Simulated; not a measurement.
# BaNbNO2: lattice vibrations and screening

The task, for BaNbNO2: relax the cell, tighten the relaxation for response calculations, compute the phonons at Γ and, if it has a gap, its response to an electric field and read the electric field gradients at the nuclei.

Computed with an electronic-structure code (DFT PBEsol, scalar-relativistic, plane waves, PAW, unless a step's input says otherwise).

## Step 1: The structure to begin with

It takes space group P4/mmm (No. 123, tetragonal). Conventional cell: a = 4.169 Å, b = 4.169 Å, c = 4.151 Å, α = 90.00°, β = 90.00°, γ = 90.00°. Ba (site symmetry 4/mmm) has 8 O at 2.94 Å and 4 N at 2.95 Å as nearest neighbours. Around Nb (site symmetry 4/mmm) lie 2 N at 2.08 Å and 4 O at 2.08 Å. N (site symmetry 4/mmm) has 2 Nb at 2.08 Å and 4 Ba at 2.95 Å as nearest neighbours. O (site symmetry mmm) is surrounded by 2 Nb at 2.08 Å and 4 Ba at 2.94 Å.

As a file:

```cif
data_structure
_symmetry_space_group_name_H-M 'P4/mmm'
_symmetry_Int_Tables_number 123
_cell_length_a 4.1690
_cell_length_b 4.1690
_cell_length_c 4.1512
_cell_angle_alpha 90.000
_cell_angle_beta 90.000
_cell_angle_gamma 90.000
_cell_volume 72.15
loop_
_atom_site_label
_atom_site_type_symbol
_atom_site_symmetry_multiplicity
_atom_site_Wyckoff_symbol
_atom_site_fract_x
_atom_site_fract_y
_atom_site_fract_z
_atom_site_occupancy
Ba1 Ba 1 a 0.00000 0.00000 0.00000 1
Nb1 Nb 1 d 0.50000 0.50000 0.50000 1
N1 N 1 c 0.50000 0.50000 0.00000 1
O1 O 2 e 0.00000 0.50000 0.50000 1
```

Source of the structure: the Materials Project (structure only).

## Step 2: Probe: one point at the start

input.yaml

```yaml
crystal:
  lattice:
    - [4.169004, 0.0, 0.0]
    - [0.0, 4.169004, 0.0]
    - [0.0, 0.0, 4.151208]
  atoms:
    - { symbol: Ba, position: [0.0, 0.0, 0.0] }
    - { symbol: Nb, position: [0.5, 0.5, 0.5] }
    - { symbol: "N", position: [0.5, 0.5, 0.0] }
    - { symbol: O, position: [0.0, 0.5, 0.5] }
    - { symbol: O, position: [0.5, 0.0, 0.5] }
basis:
  ecutwfc: 420
kpoints:
  mp_grid: { grid: [4, 4, 4] }
hamiltonian:
  xc: pbesol
scf:
  occupations: { method: gaussian, width: 0.1 }
output:
  forces: true
  stress: true
  eigenvalues: true
```

Run with:

```bash
> dft run input.yaml --threads 2 --pin off --max-ram 6144MiB --backend cpu --events-out ev --progress --plain --runs-dir out
```

Log, cut to the lines that bear on the results:

```text
Warning: RAYON_NUM_THREADS=2 ignored (pool sized by the plan → 2); use --threads N
[...]
Pseudopotentials: kind: paw
Pseudopotential: Ba, paw, valence charge 10, recommended cutoff 420 eV (normal), Ba.paw
Pseudopotential: Nb, paw, valence charge 13, recommended cutoff 420 eV (normal), Nb.paw
Pseudopotential: N, paw, valence charge 5, recommended cutoff 420 eV (normal), N.paw
Pseudopotential: O, paw, valence charge 6, recommended cutoff 420 eV (normal), O.paw
Functional definition: PBEsol
[...]
Crystal: 5 atoms, lattice volume = 72.150 Å³
Basis set: ecut = 420 eV, 1365 PW (Γ), exchange–correlation on 60×60×60 points (8 copies of the dense FFT grid, shifted against one another)
Bands: 25, of which v1, the nominal top of the filled ones, is band 20 counted from 1 (19 counted from 0)
Symmetry: 16 space group operations
Space group: P4/mmm (ITA 123), of the structure as read, at distance tolerance 4.2e-5 Å
k-points: 18 of 64
[...]
SCF iter   1: F=—  HF=-11864.496763 eV  |F-HF|=—  |Δ(HF+E_count)|=         —  Δρ=1.14e-2  dr2=8.31e-2  ethr=1.77e-3  ⟨swp⟩=6.7  Hψ=2338  notcnv=0
[...]
SCF iter   7: F=-11864.472741 eV  HF=-11864.472741 eV  |F-HF|=4.93e-9  |Δ(HF+E_count)|=   1.23e-8  Δρ=7.37e-6  dr2=4.27e-8  ethr=2.50e-10  ⟨swp⟩=9.8  Hψ=2337  notcnv=0
[...]
SCF converged after 7 iterations
Free energy (F): -11864.472741 eV
[...]
E sigma→0 (E₀):  -11864.471036 eV
Entropy (-TS):   -0.003410 eV (-0.682 meV/atom)
Fermi energy:    11.397747 eV
[...]
--- Forces (eV/Å), atoms counted from 1 ---
  atom   1  Ba     0.00000000     0.00000000     0.00000000
  atom   2  Nb     0.00000000     0.00000000     0.00000000
  atom   3  N      0.00000000     0.00000000     0.00000000
  atom   4  O      0.00000000    -0.00000000     0.00000000
  atom   5  O      0.00000000    -0.00000000     0.00000000
[...]
--- Stress (GPa, compression-positive) ---
       -9.441376       0.000000       0.000000
        0.000000      -9.441376       0.000000
        0.000000       0.000000      -9.289893
  P = ⅓ Tr σ = -9.3909 GPa (-93.909 kbar)
--- Band table (eV; the first three rows and the last of 18) ---
  k-point 0: bands = ["-44.3266", "-20.5075", "-20.5075", "-20.2247", "-14.7315", "-6.7729", "-6.5116", "-1.3288", "0.0114", "0.1074", "0.1074", "7.8377", "7.8377", "8.4267", "8.6599", "8.9113", "8.9113", "11.0994", "11.0994", "11.3840", "11.4509", "11.5589", "11.5589", "14.6782", "14.8237"]
[...]
```

Run time: 1.9 s. Hardware: 2 threads of Intel Xeon at 2.70GHz, shared host; peak memory 0.4 GiB.

From the probe: pressure -9.4 GPa, largest force 0.00 eV/Å, gap on this mesh 0.07 eV. With stress or forces this large, a rough relaxation on a coarse mesh goes ahead of the careful one.

## Step 3: A loose first relaxation

Changes to input.yaml since step 2:

```diff
@@ -14,3 +14,3 @@
 kpoints:
-  mp_grid: { grid: [4, 4, 4] }
+  mp_grid: { grid: [6, 6, 6] }
 hamiltonian:
@@ -23 +23,6 @@
   eigenvalues: true
+relax:
+  adjacent_minimum: "off"
+  f_tol: 0.05
+  max_steps: 80
+  cell: { stress_tol: 0.5 }
```

Run with:

```bash
> dft run input.yaml --threads 2 --pin off --max-ram 6144MiB --backend cpu --events-out ev --progress --plain --runs-dir out
```

Log:

```text
Warning: RAYON_NUM_THREADS=2 ignored (pool sized by the plan → 2); use --threads N
Engine: dft, x86_64-unknown-linux-gnu
[... 6 set-up lines as earlier in the session ...]
  exchange = pbesol_x
  correlation = pbesol_c
Crystal: 5 atoms, lattice volume = 72.150 Å³
Basis set: ecut = 420 eV, 1365 PW (Γ), exchange–correlation on 60×60×60 points (8 copies of the dense FFT grid, shifted against one another)
Bands: 25, of which v1, the nominal top of the filled ones, is band 20 counted from 1 (19 counted from 0)
[... 2 set-up lines as earlier in the session ...]
k-points: 40 of 216
Non-local potential: Ba, projectors of the file, l = 0: 3, l = 1: 2, l = 2: 2, l = 3: 2
Non-local potential: Nb, projectors of the file, l = 0: 3, l = 1: 2, l = 2: 2, l = 3: 1
Non-local potential: N, projectors of the file, l = 0: 2, l = 1: 2, l = 2: 1
Non-local potential: O, projectors of the file, l = 0: 2, l = 1: 2, l = 2: 1
PAW form: soft (Blöchl's): semilocal exchange-correlation on the pseudo side does not see the compensation charge
PAW frozen core: Ba, regenerated for the run's functional, and the local potential with it (the file was generated under x = pbe(κ = 0.804, μ = 0.2195149727645171), c = pbe(β = 0.06672455060314922))
PAW frozen core: Nb, regenerated for the run's functional, and the local potential with it (the file was generated under x = pbe(κ = 0.804, μ = 0.2195149727645171), c = pbe(β = 0.06672455060314922))
PAW frozen core: N, regenerated for the run's functional, and the local potential with it (the file was generated under x = pbe(κ = 0.804, μ = 0.2195149727645171), c = pbe(β = 0.06672455060314922))
PAW frozen core: O, regenerated for the run's functional, and the local potential with it (the file was generated under x = pbe(κ = 0.804, μ = 0.2195149727645171), c = pbe(β = 0.06672455060314922))
PAW one-centre angular grid: Ba, 194 points (default); XC on 64 Gauss nodes
PAW one-centre angular grid: Nb, 590 points (default); XC on 64 Gauss nodes
PAW one-centre angular grid: N, 110 points (default); XC on 64 Gauss nodes
PAW one-centre angular grid: O, 110 points (default); XC on 64 Gauss nodes
Initial density: superposition of atomic densities (neutral atoms: chi_scale 0, normalization atom), corrected by the library's trained network
Initial wavefunctions: pseudopotential atomic-orbital guess
Functional: x = pbesol(κ = 0.804, μ = 0.12345679012345678), c = pbesol(β = 0.046)
SCF iter   1: F=—  HF=-11864.544382 eV  |F-HF|=—  |Δ(HF+E_count)|=         —  Δρ=1.19e-2  dr2=8.75e-2  ethr=1.77e-3  ⟨swp⟩=6.6  Hψ=5128  notcnv=0
preconditioner: auto → Kerker (q_TF=auto, 2.473 Å⁻¹)  [metal: Δε(μ)=0.046 eV  Ē_g=10.872 eV  σ=0.100 eV  W_gap=0.25  n_scr=18 (ndim 8)  ℏωp=23.9 eV  f_vac=0.000  D(μ)=0.34/eV (n_scr^D=0)]
SCF iter   2: F=—  HF=-11864.524062 eV  |F-HF|=—  |Δ(HF+E_count)|=   2.03e-2  Δρ=3.78e-3  dr2=1.34e-2  ethr=2.19e-4  ⟨swp⟩=2.2  Hψ=1699  notcnv=0  defer=16
SCF iter   3: F=—  HF=-11864.520675 eV  |F-HF|=—  |Δ(HF+E_count)|=   3.39e-3  Δρ=1.14e-3  dr2=1.60e-3  ethr=3.36e-5  ⟨swp⟩=2.0  Hψ=1416  notcnv=0  defer=18
SCF iter   4: F=—  HF=-11864.520295 eV  |F-HF|=—  |Δ(HF+E_count)|=   3.80e-4  Δρ=2.79e-4  dr2=1.08e-4  ethr=4.00e-6  ⟨swp⟩=2.0  Hψ=1623  notcnv=0  defer=18
SCF iter   5: F=—  HF=-11864.520283 eV  |F-HF|=—  |Δ(HF+E_count)|=   1.20e-5  Δρ=1.09e-4  dr2=1.21e-5  ethr=2.70e-7  ⟨swp⟩=2.3  Hψ=1489  notcnv=0  defer=18
SCF iter   6: F=—  HF=-11864.520361 eV  |F-HF|=—  |Δ(HF+E_count)|=   7.74e-5  Δρ=3.19e-5  dr2=8.21e-7  ethr=3.03e-8  ⟨swp⟩=2.0  Hψ=1559  notcnv=0  defer=22
SCF iter   7: F=-11864.520360 eV  HF=-11864.520361 eV  |F-HF|=9.43e-9  |Δ(HF+E_count)|=   2.44e-8  Δρ=6.92e-6  dr2=4.10e-8  ethr=2.50e-10  ⟨swp⟩=10.2  Hψ=5237  notcnv=0
SCF 1 converged in 7 iterations: F = -11864.520360 eV  dr2 = 4.10e-8
relax step   1: F+E_penalty+E_count = -11864.52036050 eV  Δ(F+E_penalty+E_count) = +0.000e0 eV  max|allowed force component| = 7.731e-30 eV/Å  Δτ_max = 0.0000 Å  P = -9.392 GPa  Ω = 72.150 Å³  (7 SCF iters, dr2 threshold 1.00e-7 eV, accepted)
Crystal: 5 atoms, lattice volume = 66.363 Å³
Basis set: ecut = 420 eV, 1309 PW (Γ), exchange–correlation on 60×60×60 points (8 copies of the dense FFT grid, shifted against one another)
Initial density: handed on by an earlier stage of this run
Initial wavefunctions: those handed on with the density
iter 1 solved again at ethr=5.43e-4 eV; its pass at ethr=3.10e-3 eV (dr2=2.17e-1 eV) is discarded
SCF iter   1: F=—  HF=-11864.661612 eV  |F-HF|=—  |Δ(HF+E_count)|=         —  Δρ=1.63e-2  dr2=2.23e-1  ethr=5.43e-4  ⟨swp⟩=1.0  Hψ=5705  notcnv=0
preconditioner: auto → Resta (q_TF=auto, 2.508 Å⁻¹)  ε∞=5.8  [insulator: Δε(μ)=0.139 eV  Ē_g=11.454 eV  σ=0.100 eV  W_gap=0.67  n_scr=18 (ndim 8)  ℏωp=25.0 eV  f_vac=0.000  D(μ)=0.09/eV (n_scr^D=0)  ε∞_Penn≈5.8]
SCF iter   2: F=—  HF=-11864.626944 eV  |F-HF|=—  |Δ(HF+E_count)|=   3.47e-2  Δρ=5.64e-3  dr2=3.23e-2  ethr=5.43e-4  ⟨swp⟩=2.0  Hψ=1301  notcnv=0
preconditioner: auto → Kerker (q_TF=auto, 2.508 Å⁻¹)  [metal: Δε(μ)=0.053 eV  Ē_g=11.416 eV  σ=0.100 eV  W_gap=0.28  n_scr=18 (ndim 8)  ℏωp=25.0 eV  f_vac=0.000  D(μ)=0.31/eV (n_scr^D=0)]
SCF iter   3: F=—  HF=-11864.621671 eV  |F-HF|=—  |Δ(HF+E_count)|=   5.27e-3  Δρ=1.43e-3  dr2=1.95e-3  ethr=8.08e-5  ⟨swp⟩=2.0  Hψ=1208  notcnv=0
SCF iter   4: F=—  HF=-11864.621164 eV  |F-HF|=—  |Δ(HF+E_count)|=   5.07e-4  Δρ=3.73e-4  dr2=2.03e-4  ethr=4.87e-6  ⟨swp⟩=2.4  Hψ=1812  notcnv=0
SCF iter   5: F=—  HF=-11864.621184 eV  |F-HF|=—  |Δ(HF+E_count)|=   2.04e-5  Δρ=1.47e-4  dr2=1.68e-5  ethr=5.09e-7  ⟨swp⟩=2.4  Hψ=1521  notcnv=0
SCF iter   6: F=—  HF=-11864.621181 eV  |F-HF|=—  |Δ(HF+E_count)|=   3.66e-6  Δρ=5.65e-5  dr2=2.38e-6  ethr=4.20e-8  ⟨swp⟩=2.0  Hψ=1512  notcnv=0
SCF iter   7: F=-11864.621180 eV  HF=-11864.621180 eV  |F-HF|=2.14e-8  |Δ(HF+E_count)|=   1.36e-7  Δρ=1.37e-5  dr2=1.71e-7  ethr=1.25e-9  ⟨swp⟩=7.9  Hψ=5201  notcnv=0
SCF 2 converged in 7 iterations: F = -11864.621180 eV  dr2 = 1.71e-7
relax step   2: F+E_penalty+E_count = -11864.62118047 eV  Δ(F+E_penalty+E_count) = -1.008e-1 eV  max|allowed force component| = 2.524e-30 eV/Å  Δτ_max = 0.0000 Å  P = +5.965 GPa  Ω = 66.363 Å³  energy of the carried Pulay correction = +1.830e-2 eV  (7 SCF iters, dr2 threshold 5.00e-7 eV, accepted)
Crystal: 5 atoms, lattice volume = 68.489 Å³
Basis set: ecut = 420 eV, 1357 PW (Γ), exchange–correlation on 60×60×60 points (8 copies of the dense FFT grid, shifted against one another)
iter 1 solved again at ethr=1.06e-4 eV; its pass at ethr=3.10e-3 eV (dr2=4.24e-2 eV) is discarded
SCF iter   1: F=—  HF=-11864.656309 eV  |F-HF|=—  |Δ(HF+E_count)|=         —  Δρ=7.02e-3  dr2=4.39e-2  ethr=1.06e-4  ⟨swp⟩=1.1  Hψ=5751  notcnv=0
preconditioner: auto → Kerker (q_TF=auto, 2.494 Å⁻¹)  [metal: Δε(μ)=0.071 eV  Ē_g=11.176 eV  σ=0.100 eV  W_gap=0.39  n_scr=18 (ndim 8)  ℏωp=24.6 eV  f_vac=0.000  D(μ)=0.74/eV (n_scr^D=0)]
SCF iter   2: F=—  HF=-11864.651196 eV  |F-HF|=—  |Δ(HF+E_count)|=   5.11e-3  Δρ=3.11e-3  dr2=1.04e-2  ethr=1.06e-4  ⟨swp⟩=1.6  Hψ=1026  notcnv=0
SCF iter   3: F=—  HF=-11864.649721 eV  |F-HF|=—  |Δ(HF+E_count)|=   1.48e-3  Δρ=5.81e-4  dr2=4.95e-4  ethr=2.61e-5  ⟨swp⟩=2.0  Hψ=1156  notcnv=0
SCF iter   4: F=—  HF=-11864.649683 eV  |F-HF|=—  |Δ(HF+E_count)|=   3.75e-5  Δρ=1.44e-4  dr2=2.28e-5  ethr=1.24e-6  ⟨swp⟩=2.4  Hψ=1614  notcnv=0
SCF iter   5: F=—  HF=-11864.649678 eV  |F-HF|=—  |Δ(HF+E_count)|=   5.04e-6  Δρ=6.16e-5  dr2=3.77e-6  ethr=5.71e-8  ⟨swp⟩=2.0  Hψ=1396  notcnv=0
SCF iter   6: F=-11864.649677 eV  HF=-11864.649677 eV  |F-HF|=1.22e-7  |Δ(HF+E_count)|=   9.96e-7  Δρ=1.79e-5  dr2=3.46e-7  ethr=1.25e-9  ⟨swp⟩=5.2  Hψ=4995  notcnv=0
SCF 3 converged in 6 iterations: F = -11864.649677 eV  dr2 = 3.46e-7
relax step   3: F+E_penalty+E_count = -11864.64967687 eV  Δ(F+E_penalty+E_count) = -2.850e-2 eV  max|allowed force component| = 5.206e-29 eV/Å  Δτ_max = 0.0000 Å  P = -0.491 GPa  Ω = 68.489 Å³  energy of the carried Pulay correction = +1.139e-2 eV  (6 SCF iters, dr2 threshold 5.00e-7 eV, accepted)
Crystal: 5 atoms, lattice volume = 68.321 Å³
iter 1 solved again at ethr=6.08e-7 eV; its pass at ethr=3.10e-3 eV (dr2=2.43e-4 eV) is discarded
SCF iter   1: F=—  HF=-11864.650524 eV  |F-HF|=—  |Δ(HF+E_count)|=         —  Δρ=4.96e-4  dr2=2.22e-4  ethr=6.08e-7  ⟨swp⟩=2.4  Hψ=5474  notcnv=0
preconditioner: auto → Kerker (q_TF=auto, 2.495 Å⁻¹)  [metal: Δε(μ)=0.048 eV  Ē_g=11.214 eV  σ=0.100 eV  W_gap=0.26  n_scr=18 (ndim 8)  ℏωp=24.6 eV  f_vac=0.000  D(μ)=0.43/eV (n_scr^D=0)]
SCF iter   2: F=—  HF=-11864.650571 eV  |F-HF|=—  |Δ(HF+E_count)|=   4.71e-5  Δρ=2.15e-4  dr2=5.30e-5  ethr=5.55e-7  ⟨swp⟩=1.5  Hψ=1021  notcnv=0
SCF iter   3: F=—  HF=-11864.650562 eV  |F-HF|=—  |Δ(HF+E_count)|=   9.32e-6  Δρ=5.14e-5  dr2=4.18e-6  ethr=1.32e-7  ⟨swp⟩=1.9  Hψ=1085  notcnv=0
iter 4 did not close the SCF: its close was put off for the readings that it lacked (scf_convergence_deferred on its scf_iter line)
SCF iter   4: F=-11864.650561 eV  HF=-11864.650561 eV  |F-HF|=1.88e-7  |Δ(HF+E_count)|=   1.08e-6  Δρ=1.54e-5  dr2=2.85e-7  ethr=1.04e-8  ⟨swp⟩=2.4  Hψ=1631  notcnv=0
iter 5 did not close the SCF: its close was put off for the readings that it lacked (scf_convergence_deferred on its scf_iter line)
SCF iter   5: F=-11864.650561 eV  HF=-11864.650561 eV  |F-HF|=1.27e-8  |Δ(HF+E_count)|=   7.17e-8  Δρ=5.93e-6  dr2=3.49e-8  ethr=7.12e-10  ⟨swp⟩=2.2  Hψ=1531  notcnv=0
SCF iter   6: F=-11864.650561 eV  HF=-11864.650561 eV  |F-HF|=4.89e-10  |Δ(HF+E_count)|=   5.86e-9  Δρ=1.66e-6  dr2=2.81e-9  ethr=8.72e-11  ⟨swp⟩=3.0  Hψ=3235  notcnv=0
SCF 4 converged in 6 iterations: F = -11864.650561 eV  dr2 = 2.81e-9
relax step   4: F+E_penalty+E_count = -11864.65056081 eV  Δ(F+E_penalty+E_count) = -8.839e-4 eV  max|allowed force component| = 5.049e-29 eV/Å  Δτ_max = 0.0000 Å  P = -0.027 GPa  Ω = 68.321 Å³  energy of the carried Pulay correction = +1.191e-2 eV  (6 SCF iters, dr2 threshold 5.00e-7 eV, accepted)
Initial wavefunctions: pseudopotential atomic-orbital guess (no wavefunctions were taken with the density)
iter 1 solved again at ethr=2.98e-7 eV; its pass at ethr=3.10e-3 eV (dr2=1.19e-4 eV) is discarded
SCF iter   1: F=—  HF=-11864.641406 eV  |F-HF|=—  |Δ(HF+E_count)|=         —  Δρ=3.46e-4  dr2=1.25e-5  ethr=2.98e-7  ⟨swp⟩=3.0  Hψ=7971  notcnv=0
preconditioner: auto → Kerker (q_TF=auto, 2.495 Å⁻¹)  [metal: Δε(μ)=0.048 eV  Ē_g=11.212 eV  σ=0.100 eV  W_gap=0.26  n_scr=18 (ndim 8)  ℏωp=24.6 eV  f_vac=0.000  D(μ)=0.45/eV (n_scr^D=0)]
SCF iter   2: F=—  HF=-11864.641485 eV  |F-HF|=—  |Δ(HF+E_count)|=   7.88e-5  Δρ=1.68e-4  dr2=2.37e-6  ethr=3.13e-8  ⟨swp⟩=2.0  Hψ=1507  notcnv=0
SCF iter   3: F=—  HF=-11864.641489 eV  |F-HF|=—  |Δ(HF+E_count)|=   3.84e-6  Δρ=3.13e-5  dr2=1.26e-7  ethr=5.92e-9  ⟨swp⟩=2.0  Hψ=1725  notcnv=0
iter 4 did not close the SCF: its close was put off for the readings that it lacked (scf_convergence_deferred on its scf_iter line)
SCF iter   4: F=-11864.641489 eV  HF=-11864.641489 eV  |F-HF|=1.90e-9  |Δ(HF+E_count)|=   1.46e-7  Δρ=1.64e-6  dr2=3.01e-9  ethr=3.16e-10  ⟨swp⟩=2.0  Hψ=1456  notcnv=0
iter 5 did not close the SCF: its close was put off for the readings that it lacked (scf_convergence_deferred on its scf_iter line)
SCF iter   5: F=-11864.641489 eV  HF=-11864.641489 eV  |F-HF|=4.49e-10  |Δ(HF+E_count)|=  5.35e-10  Δρ=6.54e-7  dr2=6.83e-10  ethr=7.52e-12  ⟨swp⟩=2.5  Hψ=1555  notcnv=0
SCF iter   6: F=-11864.641489 eV  HF=-11864.641489 eV  |F-HF|=1.46e-11  |Δ(HF+E_count)|=  1.67e-10  Δρ=1.61e-7  dr2=3.00e-11  ethr=1.71e-12  ⟨swp⟩=3.1  Hψ=3440  notcnv=0
SCF 5 converged in 6 iterations: F = -11864.641489 eV  dr2 = 3.00e-11
relax step   5: F+E_penalty+E_count = -11864.64148915 eV  Δ(F+E_penalty+E_count) = +9.072e-3 eV  max|allowed force component| = 6.974e-29 eV/Å  Δτ_max = 0.0000 Å  P = -0.270 GPa  Ω = 68.321 Å³  stress off target by 3.55e-1 GPa  SCF on the basis re-selected at this cell (its energy is not comparable with the rows above)  (6 SCF iters)
basis re-selected at this cell: Δ(F+E_penalty+E_count) = +9.072e-3 eV, ΔP = -0.243 GPa vs the last step (what re-selecting the basis moved, of the pressure what is left beyond the Pulay correction that the steps carried, after the strain that the cell walked since its last selection, with what the two solves' SCF thresholds leave and, on support functions, any second-order correction that the steps lacked; it is no measure of the basis error at this ecutwfc). This SCF's stress stands 3.55e-1 GPa from its target on what of the cell is left free (relax.cell.stress_tol is 5.00e-1 GPa) and its largest allowed force component is 6.97e-29 eV/Å (relax.f_tol is 5.00e-2 eV/Å): within both
SCF converged after 6 iterations
Free energy (F): -11864.641489 eV
Harris-Foulkes:  -11864.641489 eV  (|F-HF|=1.46e-11)
Internal energy: -11864.639255 eV  (E = F + TS)
E sigma→0 (E₀):  -11864.640372 eV
Entropy (-TS):   -0.002234 eV (-0.447 meV/atom)
Fermi energy:    12.297937 eV
--- Per-component energies (eV) ---
  E_band       = -87.419319
  E_kinetic    = 1044.341193
  E_local      = -1954.268040  (includes V_loc(G=0)·N_el)
  E_nonlocal   = 317.113730
  E_hartree    = 676.708846
  E_xc         = -549.165358
  E_vxc        = -614.493445  (∫ρ·V_xc dr)
  E_paw        = -8583.156287  (= ΣΔE_a)
  E_vpaw       = -233.535312  (= ΣTr[D̂ρ^β])
  E_aug_tail   = 0.004993  (compensation charges beyond the density's cutoff)
  E_ewald      = -2816.657148
  E_core_change = 0.438817  (= ΣΔE_core)
  E_smearing   = -0.002234  (= −TS)
  E_closure    = 0.000000  (closes the sum)
  Σ components = -11864.641489   (vs F -11864.641489, Δ=0.00e0)
--- Forces (eV/Å), atoms counted from 1 ---
  atom   1  Ba    -0.00000000    -0.00000000     0.00000000
  atom   2  Nb     0.00000000     0.00000000     0.00000000
  atom   3  N      0.00000000     0.00000000     0.00000000
  atom   4  O      0.00000000    -0.00000000     0.00000000
  atom   5  O      0.00000000     0.00000000     0.00000000
  max |Σ_I F_I| component: 1.56e-28 eV/Å
--- Stress (GPa, compression-positive) ---
       -0.354560       0.000000       0.000000
        0.000000      -0.354560       0.000000
        0.000000       0.000000      -0.100607
  P = ⅓ Tr σ = -0.2699 GPa (-2.699 kbar)
--- Band table (eV; the first three rows and the last of 40) ---
  k-point 0: bands = ["-43.2633", "-19.5115", "-19.5115", "-19.2110", "-13.7932", "-6.1596", "-5.9272", "-0.6383", "0.9152", "1.0267", "1.0267", "8.6489", "8.6489", "9.2105", "9.3070", "9.6372", "9.6372", "11.9155", "11.9155", "12.2567", "12.3968", "12.4310", "12.4310", "15.6826", "15.7004"]
  k-point 1: bands = ["-43.2631", "-19.5105", "-19.5105", "-19.2273", "-13.7673", "-6.2428", "-5.9208", "-0.3721", "0.9823", "1.0580", "1.0580", "8.5107", "8.5107", "8.9399", "9.1232", "9.5663", "9.5663", "10.9693", "10.9693", "11.0728", "12.3046", "13.7705", "13.7705", "16.0219", "16.2611"]
  k-point 2: bands = ["-43.2626", "-19.5084", "-19.5084", "-19.2596", "-13.7148", "-6.4071", "-5.9078", "0.2515", "1.1158", "1.1222", "1.1222", "8.2034", "8.2034", "8.2842", "8.7964", "9.3100", "9.5353", "9.5353", "10.2149", "10.2149", "12.4055", "15.3994", "15.3994", "16.1037", "17.1040"]
  k-point 39: bands = ["-43.2591", "-19.6221", "-19.6221", "-19.2616", "-13.5899", "-5.1510", "-5.1510", "0.1827", "0.3536", "0.3536", "0.6285", "5.7794", "6.0080", "7.6620", "7.7461", "8.2277", "8.2277", "10.2620", "11.9302", "11.9302", "15.9640", "16.8453", "16.8453", "17.0306", "17.0306"]
--- Relaxed structure (4 steps of the walk, 4 accepted, 1 SCFs on fresh bases) ---
  F+E_penalty+E_count = -11864.64148915 eV   max|allowed force component| = 6.974e-29 eV/Å   (the final SCF, on the basis selected at the relaxed cell)
  cell:  # Å, volume = 68.3209 Å³
    - [4.0893378748288365, 1.1572068837138963e-33, 0.0]
    - [1.1572068837138963e-33, 4.0893378748288365, 0.0]
    - [0.0, 0.0, 4.085519905147156]
  atoms:
    - { symbol: Ba, position: [-2.8872752706450323e-35, -2.598547743580529e-36, 0.0] }
    - { symbol: Nb, position: [0.49999999999999994, 0.49999999999999994, 0.49999999999999994] }
    - { symbol: N, position: [0.49999999999999994, 0.49999999999999994, 0.0] }
    - { symbol: O, position: [3.2481846794756686e-36, 0.49999999999999994, 0.49999999999999994] }
    - { symbol: O, position: [0.49999999999999994, 7.416688351469442e-36, 0.49999999999999994] }
```

Wall time 20 s (2 threads of Intel Xeon at 2.70GHz, shared host); peak memory 0.45 GiB.

Step by step:

```csv
step,E - E(step 1) (eV/cell),largest force component (eV/Å),pressure (GPa),volume (Å³)
1,0.0000,0.0000,-9.39,72.15
2,-0.1008,0.0000,5.96,66.36
3,-0.1293,0.0000,-0.49,68.49
4,-0.1302,0.0000,-0.03,68.32
5,-0.1211,0.0000,-0.27,68.32
```

Step 1 is the start. Step 5 repeats the geometry before it on a plane-wave basis chosen anew for that cell, so its energy need not be comparable with the rows above.

|  | before | after | change |
| --- | --- | --- | --- |
| a (Å) | 4.169 | 4.089 | -1.9 % |
| b (Å) | 4.169 | 4.089 | -1.9 % |
| c (Å) | 4.151 | 4.086 | -1.6 % |
| volume (Å³/atom) | 14.43 | 13.66 | -5.3 % |
| shortest distance (Å) | 2.076 | 2.043 | -1.6 % |
| space group (0.01 Å) | P4/mmm | P4/mmm | same |

The run keeps the 16 symmetry operations of the start, so it could not have lowered the symmetry.

(Continued in part 2 of 2.)
